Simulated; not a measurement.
**TaFe2N3: from a guess to a relaxed structure**

Where does this trial cell of TaFe2N3 go when cell and atoms are let free?

Method: DFT PBE, scalar-relativistic, plane waves, PAW.

2 further runs of the same task are left out: 1 that didn't finish, 1 set aside as unsound or not needed.

## 1. The starting structure

The structure is hexagonal, space group P6/mmm (No. 191). Conventional cell: a = 5.110 Å, b = 5.110 Å, c = 2.948 Å, α = 90.00°, β = 90.00°, γ = 120.00°. Ta (site symmetry 6/mmm) has 2 Ta at 2.95 Å and 12 N at 2.95 Å and 6 Fe at 2.95 Å in its first shell of neighbours. Fe (site symmetry -6m2) has 6 N at 2.09 Å in its first shell of neighbours. N (site symmetry mmm) has 4 Fe at 2.09 Å and 4 Ta at 2.95 Å in its first shell of neighbours.

As a file:

```
CELL_PARAMETERS angstrom
5.10990 0.00000 0.00000
-2.55495 4.42530 0.00000
0.00000 0.00000 2.94798
ATOMIC_POSITIONS crystal
Ta 0.00000 0.00000 0.50000
Fe 0.33333 0.66667 0.50000
Fe 0.66667 0.33333 0.50000
N 0.00000 0.50000 0.00000
N 0.50000 0.00000 0.00000
N 0.50000 0.50000 0.00000
```

A structure generator made this guess: species swapped into a database cell of GdB2Ir3 (P6/mmm, No. 191), with Ta on the Gd sites, Fe on the B sites and N on the Ir sites. Lengths come from tabulated atomic sizes and are only a guess.

## 2. The guess as it stands, on a coarse mesh

Input file input.yaml:

```yaml
crystal:
  lattice:
    - [5.10989717, 0.0, 0.0]
    - [-2.55494858, 4.42530076, 0.0]
    - [0.0, 0.0, 2.94798391]
  atoms:
    - { symbol: Ta, position: [0.0, 0.0, 0.5] }
    - { symbol: Fe, position: [0.33333333, 0.66666667, 0.5], spin: 4.0 }
    - { symbol: Fe, position: [0.66666667, 0.33333333, 0.5], spin: 4.0 }
    - { symbol: "N", position: [0.0, 0.5, 0.0] }
    - { symbol: "N", position: [0.5, 0.0, 0.0] }
    - { symbol: "N", position: [0.5, 0.5, 0.0] }
basis:
  ecutwfc: 420
kpoints:
  mp_grid: { grid: [6, 6, 6] }
hamiltonian:
  xc: pbe
scf:
  occupations: { method: gaussian, width: 0.1 }
  lower_state_search: "off"
output:
  forces: true
  stress: true
  eigenvalues: true
  populations: true
magnetization:
  spin_polarized: true
```

Launch:

```
$ dft run input.yaml --threads 1 --pin off --max-ram 2560MiB --backend cpu --events-out ev --progress --plain --runs-dir out
```

Output (excerpt; [...] marks lines left out):

```text
Warning: RAYON_NUM_THREADS=1 ignored (pool sized by the plan → 1); use --threads N
[...]
Pseudopotentials: kind: paw
Pseudopotential: Ta, paw, valence charge 13, recommended cutoff 420 eV (normal), Ta.paw
Pseudopotential: Fe, paw, valence charge 16, recommended cutoff 420 eV (normal), Fe.paw
Pseudopotential: N, paw, valence charge 5, recommended cutoff 420 eV (normal), N.paw
Functional definition: PBE
[...]
Crystal: 6 atoms, lattice volume = 66.662 Å³
Basis set: ecut = 420 eV, 1287 PW (Γ), exchange–correlation on 72×72×40 points (8 copies of the dense FFT grid, shifted against one another)
Bands: 41, of which v1, the nominal top of the filled ones, is band 30 counted from 1 (29 counted from 0)
Symmetry: 24 space group operations
Space group: P6/mmm (ITA 191), of the structure as read, at distance tolerance 4.1e-5 Å
Magnetic group: BNS 191.233 (UNI 1463), of the structure as read, at distance tolerance 4.1e-5 Å
k-points: 28 of 216
[...]
Starting moments: Σ|m| = 8 μB on 2 of 6 sites
[...]
SCF iter   1: F=—  HF=-20039.537350 eV  |F-HF|=—  |Δ(HF+E_count)|=         —  Δρ=1.05e-1 (↑5.00e-2 ↓1.05e-1)  dr2=5.06e0  dr2_m=2.91e0  M=4.679 μB ∫|m|=5.885 μB  β_m=0.30  ethr=3.10e-3  ⟨swp⟩=5.8  Hψ=7561  notcnv=0
[...]
spin=Collinear: Kerker preconditioning applied to the charge; magnetization (m = ρ↑ − ρ↓) channel mixes plain (no charge-response kernel on spin).
[...]
SCF converged after 16 iterations
Magnetization: 4.0896 μB (32.0448 up, 27.9552 down)
Absolute magnetization: 6.0075 μB (∫|ρ↑−ρ↓|, with the PAW one-centre terms)
Spin contamination: 0.6052 ħ² per cell (⟨S²⟩ above its minimum at these occupations)
Per-site moments (μB) at R_I (Å): [(-0.5770201128630565, 1.216043362875), (2.1995949896106968, 0.8601958390199388), (2.1995949896106968, 0.8601958390199388), (0.06045502808380622, 0.8601958390199388), (0.06045502808380619, 0.8601958390199388), (0.0604550280838056, 0.8601958390199388)]
Free energy (F): -20039.783658 eV
[...]
E sigma→0 (E₀):  -20039.767500 eV
Entropy (-TS):   -0.032317 eV (-5.386 meV/atom)
Fermi energy:    14.822559 eV
[...]
--- Forces (eV/Å), atoms counted from 1 ---
  atom   1  Ta    -0.00000000     0.00000000     0.00000000
  atom   2  Fe    -0.00000000    -0.00000000    -0.00000000
  atom   3  Fe     0.00000000     0.00000000     0.00000000
  atom   4  N      0.00000000     0.00000000     0.00000000
  atom   5  N      0.00000000    -0.00000000     0.00000000
  atom   6  N     -0.00000000     0.00000000     0.00000000
[...]
--- Stress (GPa, compression-positive) ---
      -17.499933       0.000000       0.000000
        0.000000     -17.499933      -0.000000
        0.000000      -0.000000     -35.221230
  P = ⅓ Tr σ = -23.4070 GPa (-234.070 kbar)
--- Band table (eV; the first three rows and the last of 56) ---
[...]
--- Löwdin populations: 6 sites ---
  site symbol       q [e]    m [muB]
     0     Ta     12.2818    -0.7890
     1     Fe     15.1196     2.2702
     2     Fe     15.1196     2.2702
     3      N      5.7198     0.1215
     4      N      5.7198     0.1215
     5      N      5.7198     0.1215
  spilling = 0.005329 (of n_electrons = 60.000000)
```

It took 29 s on 1 thread of Intel Xeon at 2.50GHz (Skylake/Cascade Lake), shared host; peak memory 0.44 GiB.

Per atom:

```csv
atom,moment in the atom's sphere (μB),Löwdin electrons
Ta1,-0.58,12.28
Fe2,2.20,15.12
Fe3,2.20,15.12
N4,0.06,5.72
N5,0.06,5.72
N6,0.06,5.72
```

The Löwdin counts miss 0.32 of the 60 electrons, which the atomic orbitals do not span, so they are no charges.

Read-out: pressure -23.4 GPa, largest force 0.00 eV/Å, gap on this mesh none (metal). A cheap, loose relaxation comes first.

## 3. Coarse relaxation

input.yaml, as its differences from that of step 2:

```diff
@@ -28 +28,6 @@
   spin_polarized: true
+relax:
+  adjacent_minimum: "off"
+  f_tol: 0.04
+  max_steps: 70
+  cell: { stress_tol: 0.4 }
```

Launch:

```
$ dft run input.yaml --threads 1 --pin off --max-ram 2560MiB --backend cpu --events-out ev --progress --plain --runs-dir out
```

Output:

```text
Warning: RAYON_NUM_THREADS=1 ignored (pool sized by the plan → 1); use --threads N
Engine: dft, x86_64-unknown-linux-gnu
[... 5 set-up lines as earlier in the session ...]
  parameter kappa = 0.804
  parameter beta = 0.06672455060314922
  exchange = pbe_x(kappa = kappa, mu = beta*pi^2/3)
  correlation = pbe_c(beta = beta)
Crystal: 6 atoms, lattice volume = 66.662 Å³
Basis set: ecut = 420 eV, 1287 PW (Γ), exchange–correlation on 72×72×40 points (8 copies of the dense FFT grid, shifted against one another)
Bands: 41, of which v1, the nominal top of the filled ones, is band 30 counted from 1 (29 counted from 0)
[... 2 set-up lines as earlier in the session ...]
Magnetic group: BNS 191.233 (UNI 1463), of the structure as read, at distance tolerance 4.1e-5 Å
k-points: 28 of 216
Non-local potential: Ta, projectors of the file, l = 0: 3, l = 1: 2, l = 2: 2, l = 3: 1
Non-local potential: Fe, projectors of the file, l = 0: 3, l = 1: 2, l = 2: 3, l = 3: 1
Non-local potential: N, projectors of the file, l = 0: 2, l = 1: 2, l = 2: 1
PAW form: soft (Blöchl's): semilocal exchange-correlation on the pseudo side does not see the compensation charge
PAW one-centre angular grid: Ta, 590 points (default); XC on 64 Gauss nodes
PAW one-centre angular grid: Fe, 590 points (default); XC on 64 Gauss nodes
PAW one-centre angular grid: N, 110 points (default); XC on 64 Gauss nodes
Initial density: superposition of atomic densities (chi_scale 0.1, normalization cell, long waves kept (reshape's long-wave potential 0.02 eV rms))
Starting moments: Σ|m| = 8 μB on 2 of 6 sites
Initial wavefunctions: pseudopotential atomic-orbital guess
Functional: x = pbe(κ = 0.804, μ = 0.2195149727645171), c = pbe(β = 0.06672455060314922)
SCF iter   1: F=—  HF=-20039.537359 eV  |F-HF|=—  |Δ(HF+E_count)|=         —  Δρ=1.05e-1 (↑5.00e-2 ↓1.05e-1)  dr2=5.06e0  dr2_m=2.91e0  M=4.679 μB ∫|m|=5.885 μB  β_m=0.30  ethr=3.10e-3  ⟨swp⟩=5.8  Hψ=7564  notcnv=0
preconditioner: auto → Kerker (q_TF=auto, 2.681 Å⁻¹)  [metal: Δε(μ)=0.013 eV  Ē_g=7.576 eV  σ=0.100 eV  W_gap=0.08  n_scr=26 (ndim 8)  ℏωp=27.3 eV  f_vac=0.000  D(μ)=5.45/eV (n_scr^D=68)]
spin=Collinear: Kerker preconditioning applied to the charge; magnetization (m = ρ↑ − ρ↓) channel mixes plain (no charge-response kernel on spin).
SCF iter   2: F=—  HF=-20039.570084 eV  |F-HF|=—  |Δ(HF+E_count)|=   3.27e-2  Δρ=7.83e-2 (↑7.83e-2 ↓2.98e-2)  dr2=5.47e0  dr2_m=8.08e-1  M=5.612 μB ∫|m|=7.252 μB  β_m=0.30  ethr=3.10e-3  ⟨swp⟩=2.8  Hψ=4164  notcnv=0  defer=129
SCF iter   3: F=—  HF=-20039.271547 eV  |F-HF|=—  |Δ(HF+E_count)|=   2.99e-1  Δρ=5.24e-2 (↑5.24e-2 ↓4.05e-2)  dr2=2.86e-1  dr2_m=1.21e0  M=5.337 μB ∫|m|=6.953 μB  β_m=0.30  ethr=3.10e-3  ⟨swp⟩=2.4  Hψ=3396  notcnv=0  defer=126
SCF iter   4: F=—  HF=-20039.447294 eV  |F-HF|=—  |Δ(HF+E_count)|=   1.76e-1  Δρ=4.71e-2 (↑3.77e-2 ↓4.71e-2)  dr2=1.97e-1  dr2_m=1.06e0  M=5.024 μB ∫|m|=6.698 μB  β_m=0.30  ethr=4.77e-4  ⟨swp⟩=2.0  Hψ=2910  notcnv=0  defer=124
Mixer restart at iter 4: flushing history
spin-set hold released at iteration 4 (the charge has settled, or the pull on large starting moments outlasts its swing): the magnetisation degrees of freedom join the quasi-Newton model from the next iteration; the mixer history was flushed
SCF iter   5: F=—  HF=-20039.562132 eV  |F-HF|=—  |Δ(HF+E_count)|=   1.15e-1  Δρ=3.52e-2 (↑3.52e-2 ↓2.49e-2)  dr2=9.72e-2  dr2_m=5.28e-1  M=5.013 μB ∫|m|=6.786 μB  β_m=0.58  ethr=3.28e-4  ⟨swp⟩=2.0  Hψ=3123  notcnv=0  defer=127
SCF iter   6: F=—  HF=-20040.013887 eV  |F-HF|=—  |Δ(HF+E_count)|=   4.52e-1  Δρ=7.98e-2 (↑1.32e-2 ↓7.98e-2)  dr2=4.99e0  dr2_m=9.57e-1  M=4.239 μB ∫|m|=5.813 μB  β_m=0.22  ethr=1.62e-4  ⟨swp⟩=2.5  Hψ=4681  notcnv=0  defer=128  recentre
SCF iter   7: F=—  HF=-20039.700619 eV  |F-HF|=—  |Δ(HF+E_count)|=   3.13e-1  Δρ=2.05e-2 (↑2.05e-2 ↓1.63e-2)  dr2=2.77e-2  dr2_m=2.00e-1  M=4.761 μB ∫|m|=6.575 μB  β_m=0.41  ethr=1.62e-4  ⟨swp⟩=2.2  Hψ=4574  notcnv=0  defer=137
SCF iter   8: F=—  HF=-20039.781099 eV  |F-HF|=—  |Δ(HF+E_count)|=   8.05e-2  Δρ=8.53e-3 (↑4.93e-3 ↓8.53e-3)  dr2=3.33e-2  dr2_m=2.53e-2  M=4.228 μB ∫|m|=6.159 μB  β_m=0.70  ethr=4.62e-5  ⟨swp⟩=2.0  Hψ=3879  notcnv=0  defer=138
SCF iter   9: F=—  HF=-20039.783563 eV  |F-HF|=—  |Δ(HF+E_count)|=   2.46e-3  Δρ=4.23e-3 (↑2.46e-3 ↓4.23e-3)  dr2=2.98e-2  dr2_m=1.17e-3  M=3.989 μB ∫|m|=5.944 μB  β_m=0.77  ethr=4.62e-5  ⟨swp⟩=2.1  Hψ=3352  notcnv=0  defer=138
SCF iter  10: F=—  HF=-20039.783473 eV  |F-HF|=—  |Δ(HF+E_count)|=   9.02e-5  Δρ=2.44e-3 (↑8.57e-4 ↓2.44e-3)  dr2=3.92e-3  dr2_m=1.14e-3  M=4.061 μB ∫|m|=6.001 μB  β_m=0.78  ethr=4.62e-5  ⟨swp⟩=1.2  Hψ=2232  notcnv=0  defer=138
SCF iter  11: F=—  HF=-20039.783631 eV  |F-HF|=—  |Δ(HF+E_count)|=   1.58e-4  Δρ=1.11e-3 (↑3.10e-4 ↓1.11e-3)  dr2=9.09e-4  dr2_m=1.83e-4  M=4.083 μB ∫|m|=6.007 μB  β_m=0.89  ethr=6.53e-6  ⟨swp⟩=1.2  Hψ=2254  notcnv=0  defer=137
SCF iter  12: F=—  HF=-20039.783648 eV  |F-HF|=—  |Δ(HF+E_count)|=   1.70e-5  Δρ=1.90e-4 (↑8.65e-5 ↓1.90e-4)  dr2=5.63e-5  dr2_m=4.59e-6  M=4.088 μB ∫|m|=6.000 μB  β_m=0.95  ethr=1.51e-6  ⟨swp⟩=2.1  Hψ=2523  notcnv=0  defer=137
SCF iter  13: F=—  HF=-20039.783657 eV  |F-HF|=—  |Δ(HF+E_count)|=   8.71e-6  Δρ=6.75e-5 (↑6.75e-5 ↓6.19e-5)  dr2=7.13e-6  dr2_m=9.64e-7  M=4.088 μB ∫|m|=5.998 μB  β_m=0.97  ethr=9.38e-8  ⟨swp⟩=1.1  Hψ=2239  notcnv=0  defer=138
SCF iter  14: F=—  HF=-20039.783658 eV  |F-HF|=—  |Δ(HF+E_count)|=   1.41e-6  Δρ=2.28e-5 (↑1.74e-5 ↓2.28e-5)  dr2=8.59e-7  dr2_m=4.82e-8  M=4.090 μB ∫|m|=5.999 μB  β_m=0.94  ethr=1.19e-8  ⟨swp⟩=2.1  Hψ=3047  notcnv=0  defer=138
SCF iter  15: F=—  HF=-20039.783658 eV  |F-HF|=—  |Δ(HF+E_count)|=   1.21e-8  Δρ=9.62e-6 (↑9.62e-6 ↓9.17e-6)  dr2=1.97e-7  dr2_m=1.15e-8  M=4.090 μB ∫|m|=5.999 μB  β_m=0.97  ethr=1.43e-9  ⟨swp⟩=1.2  Hψ=2171  notcnv=0  defer=138
SCF iter  16: F=-20039.783658 eV  HF=-20039.783658 eV  |F-HF|=2.51e-8  |Δ(HF+E_count)|=   9.63e-9  Δρ=4.97e-6 (↑1.14e-6 ↓4.97e-6)  dr2=2.98e-8  dr2_m=2.74e-9  M=4.090 μB ∫|m|=5.998 μB  ethr=1.67e-10  ⟨swp⟩=8.3  Hψ=7402  notcnv=0
SCF 1 converged in 16 iterations: F = -20039.783658 eV  dr2 = 2.98e-8
relax step   1: F+E_penalty+E_count = -20039.78365833 eV  Δ(F+E_penalty+E_count) = +0.000e0 eV  max|allowed force component| = 1.002e-16 eV/Å  Δτ_max = 0.0000 Å  P = -23.407 GPa  Ω = 66.662 Å³  (16 SCF iters, dr2 threshold 1.00e-7 eV, accepted)
[... from here on, the SCF cycles and remarks between the steps are left out ...]
relax step   2: F+E_penalty+E_count = -20040.54962035 eV  Δ(F+E_penalty+E_count) = -7.660e-1 eV  max|allowed force component| = 3.007e-17 eV/Å  Δτ_max = 0.0000 Å  P = -12.253 GPa  Ω = 60.891 Å³  energy of the carried Pulay correction = +1.573e-2 eV  (15 SCF iters, dr2 threshold 6.00e-7 eV, accepted)
relax step   3: F+E_penalty+E_count = -20040.89510511 eV  Δ(F+E_penalty+E_count) = -3.455e-1 eV  max|allowed force component| = 1.264e-16 eV/Å  Δτ_max = 0.0000 Å  P = -1.470 GPa  Ω = 56.270 Å³  energy of the carried Pulay correction = +2.932e-2 eV  (38 SCF iters, dr2 threshold 6.00e-7 eV, accepted)
relax step   4: F+E_penalty+E_count = -20040.91578551 eV  Δ(F+E_penalty+E_count) = -2.068e-2 eV  max|allowed force component| = 1.187e-16 eV/Å  Δτ_max = 0.0000 Å  P = +1.236 GPa  Ω = 55.541 Å³  energy of the carried Pulay correction = +3.166e-2 eV  (11 SCF iters, dr2 threshold 6.00e-7 eV, accepted)
relax step   5: F+E_penalty+E_count = -20040.91504797 eV  Δ(F+E_penalty+E_count) = +7.375e-4 eV  max|allowed force component| = 7.401e-17 eV/Å  Δτ_max = 0.0000 Å  P = -0.984 GPa  Ω = 55.938 Å³  energy of the carried Pulay correction = +3.044e-2 eV  (11 SCF iters, dr2 threshold 6.00e-7 eV, accepted)
relax step   6: F+E_penalty+E_count = -20040.91640015 eV  Δ(F+E_penalty+E_count) = -1.352e-3 eV  max|allowed force component| = 1.820e-16 eV/Å  Δτ_max = 0.0000 Å  P = -0.009 GPa  Ω = 55.760 Å³  energy of the carried Pulay correction = +3.099e-2 eV  (10 SCF iters, dr2 threshold 6.00e-7 eV, accepted)
relax step   7: F+E_penalty+E_count = -20040.89965291 eV  Δ(F+E_penalty+E_count) = +1.675e-2 eV  max|allowed force component| = 2.344e-16 eV/Å  Δτ_max = 0.0000 Å  P = -0.385 GPa  Ω = 55.760 Å³  stress off target by 3.97e-1 GPa  SCF on the basis re-selected at this cell (its energy is not comparable with the rows above)  (7 SCF iters)
basis re-selected at this cell: Δ(F+E_penalty+E_count) = +1.675e-2 eV, ΔP = -0.376 GPa vs the last step (what re-selecting the basis moved, of the pressure what is left beyond the Pulay correction that the steps carried, after the strain that the cell walked since its last selection, with what the two solves' SCF thresholds leave and, on support functions, any second-order correction that the steps lacked; it is no measure of the basis error at this ecutwfc). This SCF's stress stands 3.97e-1 GPa from its target on what of the cell is left free (relax.cell.stress_tol is 4.00e-1 GPa) and its largest allowed force component is 2.34e-16 eV/Å (relax.f_tol is 4.00e-2 eV/Å): within both
SCF converged after 7 iterations
Magnetization: 0.0000 μB (30.0000 up, 30.0000 down)
Absolute magnetization: 0.0000 μB (∫|ρ↑−ρ↓|, with the PAW one-centre terms)
Spin contamination: 0.0000 ħ² per cell (⟨S²⟩ above its minimum at these occupations)
Per-site moments (μB) at R_I (Å): [(-3.3431751371440133e-6, 1.1140286958729935), (9.545744068515002e-6, 0.8051838209217276), (9.545744068550976e-6, 0.8051838209217276), (-2.7161931111350356e-7, 0.8051838209217279), (-2.7161931100420614e-7, 0.8051838209217276), (-2.7161931113180037e-7, 0.8051838209217276)]
Free energy (F): -20040.899653 eV
Harris-Foulkes:  -20040.899653 eV  (|F-HF|=9.82e-11)
Internal energy: -20040.883819 eV  (E = F + TS)
E sigma→0 (E₀):  -20040.891736 eV
Entropy (-TS):   -0.015834 eV (-2.639 meV/atom)
Fermi energy:    18.386497 eV
--- Per-component energies (eV) ---
  E_band       = -447.112185
  E_kinetic    = 1460.298692
  E_local      = -5771.906161  (includes V_loc(G=0)·N_el)
  E_nonlocal   = 581.701476
  E_hartree    = 2387.060391
  E_xc         = -635.152837
  E_vxc        = -738.162165  (∫ρ·V_xc dr)
  E_paw        = -11501.848456  (= ΣΔE_a)
  E_vpaw       = -753.166207  (= ΣTr[D̂ρ^β])
  E_aug_tail   = 0.002527  (compensation charges beyond the density's cutoff)
  E_ewald      = -6561.039450
  E_smearing   = -0.015834  (= −TS)
  E_closure    = -0.000000  (closes the sum)
  Σ components = -20040.899653   (vs F -20040.899653, Δ=0.00e0)
--- Forces (eV/Å), atoms counted from 1 ---
  atom   1  Ta     0.00000000     0.00000000     0.00000000
  atom   2  Fe    -0.00000000    -0.00000000     0.00000000
  atom   3  Fe     0.00000000     0.00000000    -0.00000000
  atom   4  N     -0.00000000     0.00000000     0.00000000
  atom   5  N     -0.00000000    -0.00000000     0.00000000
  atom   6  N     -0.00000000    -0.00000000     0.00000000
  max |Σ_I F_I| component: 3.70e-17 eV/Å
--- Stress (GPa, compression-positive) ---
       -0.379382      -0.000000       0.000000
       -0.000000      -0.379382       0.000000
        0.000000       0.000000      -0.397438
  P = ⅓ Tr σ = -0.3854 GPa (-3.854 kbar)
--- Band table (eV; the first three rows and the last of 56) ---
  k-point 0 ↑: bands = ["-69.2037", "-69.1937", "-50.6019", "-35.4650", "-35.4494", "-35.2206", "-35.2206", "-35.1618", "-35.1618", "-17.1651", "-17.1651", "-16.2954", "0.2274", "3.5276", "3.5276", "9.0528", "11.6798", "11.6798", "13.5497", "13.5497", "14.1249", "14.5712", "15.8189", "16.0867", "16.0867", "16.5197", "16.5197", "16.9690", "16.9690", "17.4948", "18.0540", "19.3664", "19.3664", "20.2088", "20.2088", "20.3364", "21.5990", "21.5990", "21.7773", "21.7773", "29.1296"]
[... 3 lines left out ...]
--- Relaxed structure (6 steps of the walk, 6 accepted, 1 SCFs on fresh bases) ---
  F+E_penalty+E_count = -20040.89965291 eV   max|allowed force component| = 2.344e-16 eV/Å   (the final SCF, on the basis selected at the relaxed cell)
  cell:  # Å, volume = 55.7603 Å³
    - [4.882710725550687, -2.7584061659553415e-9, 6.855939191958094e-27]
    - [-2.441355360386494, 4.228551529036847, -1.0509937097649266e-17]
    - [2.059534339603227e-33, -7.001360388681206e-18, 2.700675626358772]
  atoms:
    - { symbol: Ta, position: [4.333342374871281e-34, -9.62964972193618e-35, 0.5] }
    - { symbol: Fe, position: [0.3333333333333334, 0.6666666666666667, 0.5] }
    - { symbol: Fe, position: [0.6666666666666664, 0.3333333333333333, 0.5] }
    - { symbol: N, position: [2.7755575615628914e-17, 0.5, -3.851859888774472e-34] }
    - { symbol: N, position: [0.5, 2.1016255629641767e-45, -3.1190706579878367e-37] }
    - { symbol: N, position: [0.5, 0.5, -7.703719777548943e-34] }
--- Löwdin populations: 6 sites ---
  site symbol       q [e]    m [muB]
     0     Ta     12.2481    -0.0000
     1     Fe     15.3224     0.0000
     2     Fe     15.3224     0.0000
     3      N      5.6059    -0.0000
     4      N      5.6059    -0.0000
     5      N      5.6059    -0.0000
  spilling = 0.004826 (of n_electrons = 60.000000)
```

It took 3.8 min on 1 thread of Intel Xeon at 2.50GHz (Skylake/Cascade Lake), shared host; peak memory 0.47 GiB.

Relaxation path:

```csv
step,energy from step 1 (eV/cell),largest force component (eV/Å),pressure (GPa),volume (Å³)
1,0.0000,0.0000,-23.41,66.66
2,-0.7660,0.0000,-12.25,60.89
3,-1.1114,0.0000,-1.47,56.27
4,-1.1321,0.0000,1.24,55.54
5,-1.1314,0.0000,-0.98,55.94
6,-1.1327,0.0000,-0.01,55.76
7,-1.1160,0.0000,-0.39,55.76
```

Step 1 is the start. Step 7 repeats the geometry before it on a plane-wave basis chosen anew for that cell, so its energy need not be comparable with the rows above.

|  | before | after | change |
| --- | --- | --- | --- |
| a (Å) | 5.110 | 4.883 | -4.4 % |
| b (Å) | 5.110 | 4.883 | -4.4 % |
| c (Å) | 2.948 | 2.701 | -8.4 % |
| volume (Å³/atom) | 11.11 | 9.29 | -16.4 % |
| shortest distance (Å) | 2.085 | 1.952 | -6.4 % |
| space group (0.01 Å) | P6/mmm | P6/mmm | same |

The run keeps the 24 symmetry operations of the start, so it could not have lowered the symmetry.

Per atom:

```csv
atom,Löwdin electrons
Ta1,12.25
Fe2,15.32
Fe3,15.32
N4,5.61
N5,5.61
N6,5.61
```

The Löwdin counts miss 0.29 of the 60 electrons, which the atomic orbitals do not span, so they are no charges.

(Part 1 of 2 ends here.)
